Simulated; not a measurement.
**CH₇B₂In: a spread of methods and bases**

Aim: run CH₇B₂In under a spread of inputs, and see what each costs and gives.

The runs use an electronic-structure code, Gaussian basis; the settings change from run to run.

## (1) The relaxed structure

The structure was relaxed beforehand with PBE0-D4 in a triple-zeta def2 set. In takes a core potential in def2 sets; no spin-orbit term is included.

11 atoms, charge 0, spin multiplicity 1.

Atoms are counted from 1 here; the program's logs count them from 0.

Bond lengths: B1–B2 1.660 Å, B1–H5 1.220 Å, B1–H6 1.197 Å, B2–C3 1.492 Å, B2–H7 1.213 Å, C3–In4 2.300 Å, C3–H8 1.089 Å, C3–H9 1.088 Å, In4–H10 1.713 Å, In4–H11 1.718 Å. Angles: B2–B1–H5 123.0°, B2–B1–H6 124.4°, H5–B1–H6 112.4°, B1–B2–C3 128.7°, B1–B2–H7 110.8°, C3–B2–H7 118.8°, B2–C3–In4 79.4°, B2–C3–H8 122.3°, B2–C3–H9 121.2°, In4–C3–H8 95.7°, In4–C3–H9 114.9°, H8–C3–H9 113.0°, C3–In4–H10 124.5°, C3–In4–H11 107.8°, H10–In4–H11 127.2°.

## (2) B97M-V/def2-mTZVPP

Set apart from the defaults: multiplicity 3.

in.yaml reads:

```yaml
crystal:
  periodic: [false, false, false]
  atoms:
    - {symbol: B, position_ang: [-1.303278, 1.041126, -0.019585]}
    - {symbol: B, position_ang: [0.355367, 0.983357, -0.007671]}
    - {symbol: C, position_ang: [1.251108, 0.083583, 0.776475]}
    - {symbol: In, position_ang: [0.079970, -1.460321, -0.461636]}
    - {symbol: H, position_ang: [-1.994616, 0.168761, -0.518604]}
    - {symbol: H, position_ang: [-1.950641, 1.975076, 0.357539]}
    - {symbol: H, position_ang: [0.813186, 1.577566, -0.960665]}
    - {symbol: H, position_ang: [0.966014, -0.318531, 1.748029]}
    - {symbol: H, position_ang: [2.326703, 0.079469, 0.614579]}
    - {symbol: H, position_ang: [0.198360, -1.632657, -2.161991]}
    - {symbol: H, position_ang: [-0.742183, -2.497429, 0.633508]}
basis:
  gaussian: {orbitals: def2-mTZVPP}
magnetization: {spin_polarized: true, initial_magnetization: 2}
hamiltonian: {xc: {name: B97M-V}}
```

Command:

```bash
> dft run in.yaml --threads 4 --pin off --events-out ev --progress --plain --max-ram 10444MiB
```

Standard output:

```text
Functional definition: B97M-V
  name "B97M-V"
  cite "Mardirossian & Head-Gordon, J. Chem. Phys. 142, 074111 (2015) doi:10.1063/1.4907719"
  cite "Becke, J. Chem. Phys. 107, 8554 (1997) doi:10.1063/1.475007"
  cite "Vydrov & Van Voorhis, J. Chem. Phys. 133, 244103 (2010) doi:10.1063/1.3521275"
  # Of w^i u^j: cxij and so on, Table III.
  parameter cx00 = 1.000
  parameter cx01 = 1.308
  parameter cx02 = 1.901
  parameter cx10 = 0.416
  parameter cx11 = 3.070
  parameter css00 = 1.000
  parameter css02 = -1.855
  parameter css10 = -5.668
  parameter css32 = -20.497
  parameter css42 = -20.364
  parameter cos00 = 1.000
  parameter cos01 = 1.573
  parameter cos03 = -6.298
  parameter cos10 = 2.535
  parameter cos32 = -6.427
  parameter b = 6.0
  parameter c = 0.01
  gx(w, u) = cx00 + cx01*u + cx02*u^2 + (cx10 + cx11*u)*w
  gss(w, u) = css00 + css02*u^2 + css10*w + (css32*w^3 + css42*w^4)*u^2
  gos(w, u) = cos00 + cos01*u + cos03*u^3 + cos10*w + cos32*w^3*u^2
  exchange = spin_sum(e_x_unif_s*gx(b97_w, b97_u_x))
  correlation = spin_sum(e_c_pw_mod_same_spin*gss(b97_w, b97_u_same))
      + integral(e_c_pw_mod_opposite_spin*gos(b97_w_opposite, b97_u_opposite)) + vv10(b, c)
1302 factors; their error is unknown
mean field evaluation 1: about -7655.9044 eV, gradient 4.8e1 eV
mean field evaluation 2: about -7479.8420 eV, gradient 1.3e2 eV
mean field evaluation 4: about -7660.0042 eV, gradient 3.7e1 eV
mean field evaluation 8: about -7673.4632 eV, gradient 1.3e0 eV
mean field evaluation 16: about -7673.4608 eV, gradient 4.6e-2 eV
mean field evaluation 32: about -7673.4609 eV, gradient 2.2e-5 eV
mean field evaluation 64: about -7673.2043 eV, gradient 1.4e0 eV
mean field -7673.46086123 eV, -281.9944853915 hartree, gradient 7.1e-6 eV, S^2 2.007986; 8 other end points of the search recorded, 0 dependent functions left out
reference -7673.46097138 eV, -281.9944894397 hartree; 23, 21 occupied and 105, 107 virtual orbitals, 1302 factors
Total energy: -7673.46097138 eV, -281.9944894397 hartree
```

It took 16 s on 4 threads of Arm Neoverse V2, shared host; peak memory 0.45 GiB.

⟨S²⟩ 2.008.

## (3) PBEsol/def2-mTZVP

This run has D3(BJ) dispersion, the search for lower states set to light.

in.yaml: that of step 2 with these lines changed.

```diff
@@ -15,4 +15,4 @@
 basis:
-  gaussian: {orbitals: def2-mTZVPP}
-magnetization: {spin_polarized: true, initial_magnetization: 2}
-hamiltonian: {xc: {name: B97M-V}}
+  gaussian: {orbitals: def2-mTZVP}
+hamiltonian: {xc: {name: PBEsol}, dispersion: d3bj}
+scf: {lower_state_search: light}
```

Same command.

Standard output:

```text
Functional definition: PBEsol
  name "PBEsol"
  cite "Perdew et al., Phys. Rev. Lett. 100, 136406 (2008) doi:10.1103/PhysRevLett.100.136406"
  cite "Perdew, Burke & Ernzerhof, Phys. Rev. Lett. 77, 3865 (1996) doi:10.1103/PhysRevLett.77.3865"
  parent pbesol
  exchange = pbesol_x
  correlation = pbesol_c
1204 factors; their error is unknown
mean field evaluation 1: about -7640.4378 eV, gradient 7.0e1 eV
mean field evaluation 2: about -7567.1390 eV, gradient 1.4e2 eV
mean field evaluation 4: about -7652.7570 eV, gradient 1.2e1 eV
mean field evaluation 8: about -7653.2156 eV, gradient 9.8e-2 eV
mean field evaluation 16: about -7653.1755 eV, gradient 1.6e-4 eV
mean field -7653.17549430 eV, -281.2490119068 hartree, gradient 4.7e-5 eV, S^2 0.000000; 0 other end points of the search recorded, 0 dependent functions left out
reference -7653.17555778 eV, -281.2490142396 hartree; 22, 22 occupied and 92, 92 virtual orbitals, 1204 factors
Total energy: -7653.27074867 eV, -281.2525124403 hartree
```

Wall time 0.85 s (4 threads of Arm Neoverse V2, shared host).

## (4) B3LYP5/ANO-RCC-VTZP

This run has a grid of angular degree 11.

in.yaml: that of step 3 with these lines changed.

```diff
@@ -15,4 +15,4 @@
 basis:
-  gaussian: {orbitals: def2-mTZVP}
-hamiltonian: {xc: {name: PBEsol}, dispersion: d3bj}
-scf: {lower_state_search: light}
+  gaussian: {orbitals: ANO-RCC-VTZP, final_grid: {core_spheres: 5, valence_spheres: 4, degree: 11}}
+hamiltonian: {xc: {name: B3LYP5}}
+output: {forces: true}
```

The command is unchanged.

Standard output:

```text
Functional definition: B3LYP5
  name "B3LYP5"
  cite "Stephens, Devlin, Chabalowski & Frisch, J. Phys. Chem. 98, 11623 (1994) doi:10.1021/j100096a001"
  cite "Becke, Phys. Rev. A 38, 3098 (1988) doi:10.1103/PhysRevA.38.3098"
  cite "Lee, Yang & Parr, Phys. Rev. B 37, 785 (1988) doi:10.1103/PhysRevB.37.785"
  cite "Vosko, Wilk & Nusair, Can. J. Phys. 58, 1200 (1980) doi:10.1139/p80-159"
  parameter a0 = 0.2
  parameter ax = 0.72
  parameter ac = 0.81
  exchange = (1 - a0 - ax)*slater_x + ax*b88_x + a0*exact_x
  correlation = (1 - ac)*vwn5_c + ac*lyp_c
1907 factors; their error is unknown
mean field evaluation 1: about -162517.5243 eV, gradient 5.9e1 eV
mean field evaluation 2: about -162500.3465 eV, gradient 9.2e1 eV
mean field evaluation 4: about -162526.1953 eV, gradient 4.2e0 eV
mean field evaluation 8: about -162526.2234 eV, gradient 1.4e-1 eV
mean field evaluation 16: about -162526.2997 eV, gradient 4.3e-4 eV
mean field -162526.29973711 eV, -5972.7313510563 hartree, gradient 4.8e-5 eV, S^2 0.000000; 0 other end points of the search recorded, 0 dependent functions left out
the calculation of the forces begins
reference -162526.30011747 eV, -5972.7313650342 hartree; 36, 36 occupied and 220, 220 virtual orbitals, 1907 factors
Total energy: -162526.30011747 eV, -5972.7313650342 hartree
Relativity: scalar
Atom 0 at    -1.303278     1.041126    -0.019585 Å, force    -0.191275     0.079891     0.024489 eV/Å
Atom 1 at     0.355367     0.983357    -0.007671 Å, force     0.044048     0.162177    -0.123032 eV/Å
Atom 2 at     1.251108     0.083583     0.776475 Å, force     0.174963     0.100352     0.147241 eV/Å
Atom 3 at     0.079970    -1.460321    -0.461636 Å, force    -0.057575    -0.259733    -0.082556 eV/Å
Atom 4 at    -1.994616     0.168761    -0.518604 Å, force     0.082804     0.064818     0.041079 eV/Å
Atom 5 at    -1.950641     1.975076     0.357539 Å, force     0.055487    -0.086712    -0.039021 eV/Å
Atom 6 at     0.813186     1.577566    -0.960665 Å, force    -0.030509    -0.024651     0.128793 eV/Å
Atom 7 at     0.966014    -0.318531     1.748029 Å, force     0.025337     0.062938    -0.044007 eV/Å
Atom 8 at     2.326703     0.079469     0.614579 Å, force    -0.061564    -0.025963     0.016093 eV/Å
Atom 9 at     0.198360    -1.632657    -2.161991 Å, force    -0.000849    -0.025483    -0.098501 eV/Å
Atom 10 at    -0.742183    -2.497429     0.633508 Å, force    -0.040867    -0.047635     0.029421 eV/Å
Dipole moment:     0.064159    -0.181099     0.050933 e Å
```

Run time: 9.5 s. Hardware: 4 threads of Arm Neoverse V2, shared host; peak memory 1.2 GiB.

Largest force 0.279 eV/Å, dipole 0.95 D.

## (5) r2SCAN50/def2-TZVPD

Set apart from the defaults: multiplicity 3.

in.yaml: that of step 4 with these lines changed.

```diff
@@ -15,4 +15,4 @@
 basis:
-  gaussian: {orbitals: ANO-RCC-VTZP, final_grid: {core_spheres: 5, valence_spheres: 4, degree: 11}}
-hamiltonian: {xc: {name: B3LYP5}}
-output: {forces: true}
+  gaussian: {orbitals: def2-TZVPD}
+magnetization: {spin_polarized: true, initial_magnetization: 2}
+hamiltonian: {xc: {name: r2SCAN50}}
```

Launched as before.

Standard output:

```text
Functional definition: r2SCAN50
  name "r2SCAN50"
  cite "Bursch, Neugebauer, Ehlert & Grimme, J. Chem. Phys. 156, 134105 (2022) doi:10.1063/5.0086040"
  cite "Furness, Kaplan, Ning, Perdew & Sun, J. Phys. Chem. Lett. 11, 8208 (2020) doi:10.1021/acs.jpclett.0c02405"
  cite "Furness, Kaplan, Ning, Perdew & Sun, J. Phys. Chem. Lett. 11, 9248 (2020) doi:10.1021/acs.jpclett.0c03077"
  parent r2scan
  parameter a = 0.5
  parameter k0 = 0.174
  parameter k1 = 0.065
  parameter a1 = 4.9479
  exchange = (1 - a)*r2scan_x(k0 = k0, k1 = k1, a1 = a1) + a*exact_x
  correlation = r2scan_c
1556 factors; their error is unknown
mean field evaluation 1: about -7658.5906 eV, gradient 4.0e1 eV
mean field evaluation 2: about -7624.9879 eV, gradient 7.8e1 eV
mean field evaluation 4: about -7668.3736 eV, gradient 1.7e1 eV
mean field evaluation 8: about -7670.9554 eV, gradient 8.9e-1 eV
mean field evaluation 16: about -7671.0552 eV, gradient 1.1e-2 eV
mean field evaluation 32: about -7671.0552 eV, gradient 5.7e-5 eV
mean field -7671.05516810 eV, -281.9060777997 hartree, gradient 5.7e-5 eV, S^2 2.013552; 2 other end points of the search recorded, 0 dependent functions left out
reference -7671.05518483 eV, -281.9060784146 hartree; 23, 21 occupied and 207, 209 virtual orbitals, 1556 factors
Total energy: -7671.05518483 eV, -281.9060784146 hartree
```

Wall time 24 s (4 threads of Arm Neoverse V2, shared host); peak memory 1.2 GiB.

⟨S²⟩ 2.014.

## (6) r2SCAN50/def2-TZVP

in.yaml: that of step 5 with these lines changed.

```diff
@@ -15,4 +15,4 @@
 basis:
-  gaussian: {orbitals: def2-TZVPD}
-magnetization: {spin_polarized: true, initial_magnetization: 2}
+  gaussian: {orbitals: def2-TZVP}
 hamiltonian: {xc: {name: r2SCAN50}}
+output: {forces: true}
```

Launched as before.

Standard output:

```text
Functional definition: r2SCAN50
  name "r2SCAN50"
  cite "Bursch, Neugebauer, Ehlert & Grimme, J. Chem. Phys. 156, 134105 (2022) doi:10.1063/5.0086040"
  cite "Furness, Kaplan, Ning, Perdew & Sun, J. Phys. Chem. Lett. 11, 8208 (2020) doi:10.1021/acs.jpclett.0c02405"
  cite "Furness, Kaplan, Ning, Perdew & Sun, J. Phys. Chem. Lett. 11, 9248 (2020) doi:10.1021/acs.jpclett.0c03077"
  parent r2scan
  parameter a = 0.5
  parameter k0 = 0.174
  parameter k1 = 0.065
  parameter a1 = 4.9479
  exchange = (1 - a)*r2scan_x(k0 = k0, k1 = k1, a1 = a1) + a*exact_x
  correlation = r2scan_c
1472 factors; their error is unknown
mean field evaluation 1: about -7669.4186 eV, gradient 4.5e1 eV
mean field evaluation 2: about -7669.5199 eV, gradient 4.3e1 eV
mean field evaluation 4: about -7674.5643 eV, gradient 1.5e0 eV
mean field evaluation 8: about -7674.6607 eV, gradient 8.9e-2 eV
mean field evaluation 16: about -7674.6607 eV, gradient 4.4e-5 eV
mean field -7674.66069157 eV, -282.0385783435 hartree, gradient 4.4e-5 eV, S^2 0.000000; 0 other end points of the search recorded, 0 dependent functions left out
the calculation of the forces begins
reference -7674.66070246 eV, -282.0385787436 hartree; 22, 22 occupied and 163, 163 virtual orbitals, 1472 factors
Total energy: -7674.66070246 eV, -282.0385787436 hartree
Atom 0 at    -1.303278     1.041126    -0.019585 Å, force    -0.301359     0.053955     0.024772 eV/Å
Atom 1 at     0.355367     0.983357    -0.007671 Å, force     0.323715    -0.039974    -0.035566 eV/Å
Atom 2 at     1.251108     0.083583     0.776475 Å, force    -0.070380    -0.064869    -0.021469 eV/Å
Atom 3 at     0.079970    -1.460321    -0.461636 Å, force     0.043636     0.000735     0.053084 eV/Å
Atom 4 at    -1.994616     0.168761    -0.518604 Å, force     0.147431     0.115162     0.076919 eV/Å
Atom 5 at    -1.950641     1.975076     0.357539 Å, force     0.127739    -0.165150    -0.063765 eV/Å
Atom 6 at     0.813186     1.577566    -0.960665 Å, force    -0.075878    -0.114168     0.157814 eV/Å
Atom 7 at     0.966014    -0.318531     1.748029 Å, force     0.070887     0.108787    -0.276699 eV/Å
Atom 8 at     2.326703     0.079469     0.614579 Å, force    -0.319984     0.008092     0.038530 eV/Å
Atom 9 at     0.198360    -1.632657    -2.161991 Å, force    -0.016147     0.010149     0.167753 eV/Å
Atom 10 at    -0.742183    -2.497429     0.633508 Å, force     0.070339     0.087282    -0.121371 eV/Å
Dipole moment:     0.051926    -0.184232     0.044343 e Å
```

Run time: 3.7 s. Hardware: 4 threads of Arm Neoverse V2, shared host; peak memory 0.51 GiB.

Largest force 0.328 eV/Å, dipole 0.94 D.

(Continued in part 2 of 2.)
